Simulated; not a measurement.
Predict the output of the script below (the DFT code, driven from Python).

The script, `plan.py`:
```python
"""What the engine would do for Be3Ru, without solving."""

import logging
import sys
import warnings

import dft

logging.basicConfig(stream=sys.stdout, format="%(name)s: %(message)s")
log = logging.getLogger("dft_job")
log.setLevel(logging.INFO)


def main() -> None:
    warnings.simplefilter("ignore", dft.DeckWarning)

    lattice = dft.Lattice.of(
        (4.777564, 0.0, 0.0),
        (-2.388782, 4.137492, 0.0),
        (0.0, 0.0, 3.756813),
    )
    sites = [
        ("Be", (0.160866, 0.321731, 0.25)),
        ("Be", (0.678269, 0.839134, 0.25)),
        ("Be", (0.160866, 0.839134, 0.25)),
        ("Be", (0.839134, 0.678269, 0.75)),
        ("Be", (0.321731, 0.160866, 0.75)),
        ("Be", (0.839134, 0.160866, 0.75)),
        ("Ru", (1 / 3, 2 / 3, 0.75)),
        ("Ru", (2 / 3, 1 / 3, 0.25)),
    ]
    cell = dft.Crystal(lattice=lattice)
    for symbol, position in sites:
        cell = cell.atom(symbol, position)

    base = (
        cell.calculation()
        .functional("pbesol")
        .basis(470)
        .kpoints(6, 6, 7)
        .occupations(dft.OccupationsMethod.FERMI_DIRAC)
    )
    session = base.session()
    print("features:", ", ".join(session.active_features))
    print("SCF threshold (eV):", session.dr2_threshold)
    planned = session.plan(dry_run=True)
    told = planned.describe()
    for name in ("ecut_ev", "ecutrho_ev", "n_bands", "nominal_top_band", "n_pw_range", "fft_dense", "fft_smooth", "n_sym_ops", "cell_volume_ang3"):
        log.info(f"{name:18s} {told[name]}")
    for notice in planned.prep()["deck_notices"]:
        print("resolved:", notice["kind"])


if __name__ == "__main__":
    main()
```

```console
$ python plan.py
features: AnyPaw, Paw, PbeFamilyXc, FractionalOccupations
SCF threshold (eV): 1e-07
dft_job: ecut_ev            470.0
dft_job: ecutrho_ev         1880.0
dft_job: n_bands            30
dft_job: nominal_top_band   22
dft_job: n_pw_range         [1704, 1742]
dft_job: fft_dense          [36, 36, 27]
dft_job: fft_smooth         [36, 36, 27]
dft_job: n_sym_ops          24
dft_job: cell_volume_ang3   74.2614215865474
resolved: structure_snapped_to_symmetry
resolved: cutoff_auto_derived
resolved: n_bands_auto_derived
resolved: mixing_algorithm_auto_resolved
resolved: check_enabled
```

The structure comes from a database and needn't be a stable phase.

Timing: the run behind this (8 atoms in its input) took 0.7 s on one thread of Arm Neoverse V1. The host was shared, and the program was a development build.
